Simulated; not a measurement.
**SiGeH₃+ (singlet): inputs that go wrong**

3 inputs are run for SiGeH₃+ (singlet) as typed; the log has to tell whether the result can be used and what must change.

Method: the settings change from run to run; program: unnamed code, Gaussian basis.

21 further runs of the same task are left out: 9 that didn't finish, 12 set aside as unsound or not needed.

### Step 1. The geometry

The geometry is a PBE0/def2-TZVP stationary point (not a proven minimum) of the parent state, kept for this charge and spin. No spin-orbit coupling is included. The filled d shell of Ge may be among the frozen orbitals whatever the setting's name suggests; the logs give the count.

5 atoms, charge 1, spin multiplicity 1.

Atoms are counted from 1 here; the program's logs count them from 0.

Bond lengths: Si1–Ge2 2.420 Å, Ge2–H3 1.550 Å, Ge2–H4 1.543 Å, Ge2–H5 1.543 Å. Angles: Si1–Ge2–H3 102.9°, Si1–Ge2–H4 116.0°, Si1–Ge2–H5 116.0°, H3–Ge2–H4 106.8°, H3–Ge2–H5 106.8°, H4–Ge2–H5 107.6°.

Coordinates:

```xyz
5

Si    0.0063    0.0000    1.7815
Ge    0.0015    0.0000   -0.6387
H    -1.5105    0.0000   -0.9813
H     0.6125    1.2449   -1.3153
H     0.6125   -1.2449   -1.3153
```

### Step 2. Input 1

The input, in.yaml:

```yaml
crystal:
  periodic: [false, false, false]
  atoms:
    - {symbol: Si, position_ang: [0.006312, -0.000001, 1.781521]}
    - {symbol: Ge, position_ang: [0.001520, 0.000000, -0.638687]}
    - {symbol: H, position_ang: [-1.510450, -0.000015, -0.981329]}
    - {symbol: H, position_ang: [0.612502, 1.244920, -1.315333]}
    - {symbol: H, position_ang: [0.612528, -1.244907, -1.315334]}
basis:
  gaussian: {orbitals: cc-pVDZ, point_charges: [{charge: -0.50, position_ang: [5.437, 0.152, 0.297]}]}
total_charge: 1
correlation: {active_space: {window: {electrons: 2, orbitals: 2}}}
accuracy: high
scf: {lower_state_search: off}
magnetization: {spin_polarized: true, initial_magnetization: 0}
```

Started as:

```console
$ dft run in.yaml --threads 1 --pin off --events-out ev --progress --plain --max-ram 2393MiB
```

What it wrote:

```text
Error: invalid value for `correlation.active_space`: it starts from restricted Hartree–Fock orbitals; set hamiltonian.xc: hf without magnetization.spin_polarized
```

Wall time 0.03 s (1 thread of Intel Xeon Platinum 8259CL at 2.50GHz, shared host).

What is wrong: The run was refused. An active space is asked on unrestricted orbitals. To mend it, drop spin_polarized: true.

### Step 3. Input 2

The input, in.yaml:

```yaml
crystal:
  periodic: [false, false, false]
  atoms:
    - {symbol: Si, position_ang: [0.006312, -0.000001, 1.781521]}
    - {symbol: Ge, position_ang: [0.001520, 0.000000, -0.638687]}
    - {symbol: H, position_ang: [-1.510450, -0.000015, -0.981329]}
    - {symbol: H, position_ang: [0.612502, 1.244920, -1.315333]}
    - {symbol: H, position_ang: [0.612528, -1.244907, -1.315334]}
basis:
  gaussian: {orbitals: def2-mTZVP}
total_charge: 1
magnetization: {spin_polarized: true, initial_magnetization: 6}
hamiltonian: {xc: {name: B3LYP}}
correlation: {method: ccsd, electrons: valence}
scf: {lower_state_search: off}
```

Same command.

What it wrote:

```text
Functional definition: B3LYP
  name "B3LYP"
  cite "Stephens, Devlin, Chabalowski & Frisch, J. Phys. Chem. 98, 11623 (1994) doi:10.1021/j100096a001"
  cite "Becke, Phys. Rev. A 38, 3098 (1988) doi:10.1103/PhysRevA.38.3098"
  cite "Lee, Yang & Parr, Phys. Rev. B 37, 785 (1988) doi:10.1103/PhysRevB.37.785"
  cite "Vosko, Wilk & Nusair, Can. J. Phys. 58, 1200 (1980) doi:10.1139/p80-159"
  parameter a0 = 0.2
  parameter ax = 0.72
  parameter ac = 0.81
  exchange = (1 - a0 - ax)*slater_x + ax*b88_x + a0*exact_x
  correlation = (1 - ac)*vwn_rpa_c + ac*lyp_c
these checks for a lower state are left out or cut short: stability, starts, cluster_reference, orbital_swaps, neighbouring_geometries, increment
630 factors; integrals over basis functions are off by at most 7.4e-4 eV
mean field evaluation 1: about -64420.0367 eV, gradient 1.5e1 eV
mean field evaluation 2: about -64420.0356 eV, gradient 1.5e1 eV
mean field evaluation 4: about -64421.6611 eV, gradient 6.0e0 eV
mean field evaluation 8: about -64422.1879 eV, gradient 4.6e-1 eV
mean field evaluation 16: about -64422.2044 eV, gradient 1.3e-2 eV
mean field -64422.20437823 eV, -2367.4723439615 hartree, gradient 9.3e-6 eV, S^2 12.005921; 0 other end points of the search recorded, 0 dependent functions left out
14 core orbitals not correlated: weight in the atoms' cores, before any rotation towards them, 1.000 or more for the frozen orbitals, at most 0.000 for the correlated occupied ones
reference -64359.97436033 eV, -2365.1854329848 hartree; 13, 7 occupied and 40, 46 virtual orbitals, 630 factors
second order -7.08643958 eV of doubles, -0.51189626 eV of singles
cycle   1  -7.28084627 eV  change    3.0e-1 eV  update   8.7e-2
cycle   2  -7.62757423 eV  change   -3.5e-1 eV  update   3.7e-2
cycle   3  -7.68641583 eV  change   -5.9e-2 eV  update   2.2e-2
cycle   4  -7.70212325 eV  change   -1.6e-2 eV  update   1.1e-2
cycle   5  -7.70776479 eV  change   -5.6e-3 eV  update   5.8e-3
cycle   6  -7.70922815 eV  change   -1.5e-3 eV  update   3.9e-3
cycle   7  -7.70948589 eV  change   -2.6e-4 eV  update   3.0e-3
cycle   8  -7.71071775 eV  change   -1.2e-3 eV  update   2.7e-3
cycle   9  -7.71112372 eV  change   -4.1e-4 eV  update   2.4e-3
cycle  10  -7.71262052 eV  change   -1.5e-3 eV  update   1.8e-3
cycle  11  -7.71301091 eV  change   -3.9e-4 eV  update   1.1e-3
cycle  12  -7.71319847 eV  change   -1.9e-4 eV  update   6.3e-4
cycle  13  -7.71313502 eV  change    6.3e-5 eV  update   4.0e-4
cycle  14  -7.71300329 eV  change    1.3e-4 eV  update   2.2e-4
cycle  15  -7.71295904 eV  change    4.4e-5 eV  update   1.1e-4
cycle  16  -7.71297171 eV  change   -1.3e-5 eV  update   7.8e-5
cycle  17  -7.71295290 eV  change    1.9e-5 eV  update   6.2e-5
cycle  18  -7.71297658 eV  change   -2.4e-5 eV  update   4.8e-5
cycle  19  -7.71295941 eV  change    1.7e-5 eV  update   3.4e-5
cycle  20  -7.71296428 eV  change   -4.9e-6 eV  update   2.3e-5
Total energy: -64367.68732462 eV, -2365.4688791942 hartree
Checks for a lower state left out: stability, starts, cluster_reference, orbital_swaps, neighbouring_geometries, increment
```

It took 7.5 s on 1 thread of Intel Xeon Platinum 8259CL at 2.50GHz, shared host.

What is wrong: The run converged, which proves nothing about the input. Far too many unpaired electrons are asked for. Its energy belongs to the state of multiplicity 7, not to the singlet that was meant. Fix: set initial_magnetization to that of the wanted state.

### Step 4. Input 3

The input, in.yaml:

```yaml
crystal:
  periodic: [false, false, false]
  atoms:
    - {symbol: Si, position_ang: [0.011928, -0.000002, 3.366540]}
    - {symbol: Ge, position_ang: [0.002872, 0.000000, -1.206927]}
    - {symbol: H, position_ang: [-2.854297, -0.000028, -1.854417]}
    - {symbol: H, position_ang: [1.157445, 2.352525, -2.485585]}
    - {symbol: H, position_ang: [1.157494, -2.352501, -2.485587]}
basis:
  gaussian: {orbitals: "6-31G*"}
total_charge: 1
magnetization: {spin_polarized: false}
correlation: {method: ccsd_t, electrons: all}
scf: {omitted_lower_state_checks: [cluster_reference]}
```

Same command.

What it wrote:

```text
Functional definition: HF
  name "HF"
  cite "Fock, Z. Phys. 61, 126 (1930) doi:10.1007/BF01340294"
  parent pbe
  exchange = exact_x
  correlation = 0
these checks for a lower state are left out or cut short: cluster_reference
574 factors; integrals over basis functions are off by at most 3.3e-4 eV
mean field evaluation 1: about -64343.1069 eV, gradient 1.7e1 eV
mean field evaluation 2: about -64343.1082 eV, gradient 1.7e1 eV
mean field evaluation 4: about -64259.4097 eV, gradient 8.0e1 eV
mean field evaluation 8: about -64351.0078 eV, gradient 9.2e-1 eV
mean field evaluation 16: about -64343.3572 eV, gradient 1.9e1 eV
mean field evaluation 32: about -64348.6587 eV, gradient 6.5e-1 eV
mean field evaluation 64: about -64350.9376 eV, gradient 1.9e0 eV
mean field evaluation 96: about -64350.9826 eV, gradient 2.1e0 eV
mean field evaluation 128: about -64350.3564 eV, gradient 2.1e0 eV
mean field evaluation 160: about -64348.4883 eV, gradient 3.2e0 eV
mean field evaluation 192: about -64351.0133 eV, gradient 5.7e-1 eV
mean field -64351.02264654 eV, -2364.8564635705 hartree, gradient 2.8e-6 eV, S^2 0.000000; 14 other end points of the search recorded, 0 dependent functions left out; unrestricted orbitals would lower it
reference -64351.02264654 eV, -2364.8564635705 hartree; 24, 24 occupied and 36, 36 virtual orbitals, 574 factors
second order -12.57064239 eV of doubles, -0.00000000 eV of singles
cycle   1  -12.56220194 eV  change   -8.0e-1 eV  update   2.5e-1
cycle   2  -13.59610006 eV  change    -1.0e0 eV  update   1.3e-1
cycle   3  -13.84496730 eV  change   -2.5e-1 eV  update   8.6e-2
cycle   4  -14.08406691 eV  change   -2.4e-1 eV  update   6.1e-2
cycle   5  -14.12744910 eV  change   -4.3e-2 eV  update   5.8e-2
cycle   6  -14.22625807 eV  change   -9.9e-2 eV  update   5.4e-2
cycle   7  -14.20798957 eV  change    1.8e-2 eV  update   5.6e-2
cycle   8  -14.27549329 eV  change   -6.8e-2 eV  update   5.8e-2
cycle   9  -14.23444589 eV  change    4.1e-2 eV  update   6.1e-2
cycle  10  -14.29637811 eV  change   -6.2e-2 eV  update   6.4e-2
cycle  11  -14.24352998 eV  change    5.3e-2 eV  update   6.7e-2
cycle  12  -14.30761835 eV  change   -6.4e-2 eV  update   7.1e-2
cycle  13  -14.24612061 eV  change    6.1e-2 eV  update   7.4e-2
cycle  14  -14.31529303 eV  change   -6.9e-2 eV  update   7.9e-2
cycle  15  -14.24586859 eV  change    6.9e-2 eV  update   8.2e-2
cycle  16  -14.31480373 eV  change   -6.9e-2 eV  update   7.9e-2
cycle  17  -14.25813453 eV  change    5.7e-2 eV  update   6.7e-2
cycle  18  -14.30952310 eV  change   -5.1e-2 eV  update   5.9e-2
cycle  19  -14.26681130 eV  change    4.3e-2 eV  update   5.1e-2
cycle  20  -14.28767765 eV  change   -2.1e-2 eV  update   4.5e-2
cycle  21  -14.29532131 eV  change   -7.6e-3 eV  update   3.2e-3
cycle  22  -14.29855817 eV  change   -3.2e-3 eV  update   2.1e-3
cycle  23  -14.29925523 eV  change   -7.0e-4 eV  update   1.5e-3
cycle  24  -14.30000736 eV  change   -7.5e-4 eV  update   1.2e-3
cycle  25  -14.30050067 eV  change   -4.9e-4 eV  update   9.9e-4
cycle  26  -14.30046702 eV  change    3.4e-5 eV  update   1.0e-3
cycle  27  -14.30037288 eV  change    9.4e-5 eV  update   8.8e-4
cycle  28  -14.30025377 eV  change    1.2e-4 eV  update   7.4e-4
cycle  29  -14.30061072 eV  change   -3.6e-4 eV  update   4.5e-4
cycle  30  -14.30095405 eV  change   -3.4e-4 eV  update   3.1e-4
cycle  31  -14.30100698 eV  change   -5.3e-5 eV  update   2.5e-4
cycle  32  -14.30094994 eV  change    5.7e-5 eV  update   2.2e-4
cycle  33  -14.30084105 eV  change    1.1e-4 eV  update   2.0e-4
cycle  34  -14.30076065 eV  change    8.0e-5 eV  update   1.7e-4
cycle  35  -14.30071751 eV  change    4.3e-5 eV  update   1.5e-4
cycle  36  -14.30078078 eV  change   -6.3e-5 eV  update   9.7e-5
cycle  37  -14.30081671 eV  change   -3.6e-5 eV  update   5.7e-5
cycle  38  -14.30080656 eV  change    1.0e-5 eV  update   4.3e-5
cycle  39  -14.30081178 eV  change   -5.2e-6 eV  update   3.6e-5
perturbative correction -1.48341300 eV, -0.0545144221 hartree
WARN: the results are in doubt because among natural orbitals full CI differs from the method by -0.197 eV
Total energy: -64366.80687131 eV, -2365.4365231321 hartree
In doubt: among natural orbitals full CI differs from the method by -0.197 eV
Checks for a lower state left out: cluster_reference
```

Wall time 22 s (1 thread of Intel Xeon Platinum 8259CL at 2.50GHz, shared host).

What is wrong: The run converged, which proves nothing about the input. The coordinates are scaled by the bohr-ångström factor. The shortest distance is 2.92 Å, against 1.54 Å in the geometry of step 1. Its energy belongs to another geometry. Fix: restore the coordinates in ångström.

### Step 5. Summary

| input | level | ended | cause | time |
| --- | --- | --- | --- | --- |
| 1 | CASSCF(2,2)/cc-pVDZ | refused | an active space is asked on unrestricted orbitals | 0.03 s |
| 2 | CCSD/def2-mTZVP | converged | far too many unpaired electrons are asked for | 7.5 s |
| 3 | CCSD(T) on RHF/6-31G* | converged | the coordinates are scaled by the bohr-ångström factor | 22 s |

1 refused, 2 converged. The input that converges on a wrong geometry or spin is the dangerous one: no error points at it, so geometry and ⟨S²⟩ have to be checked.
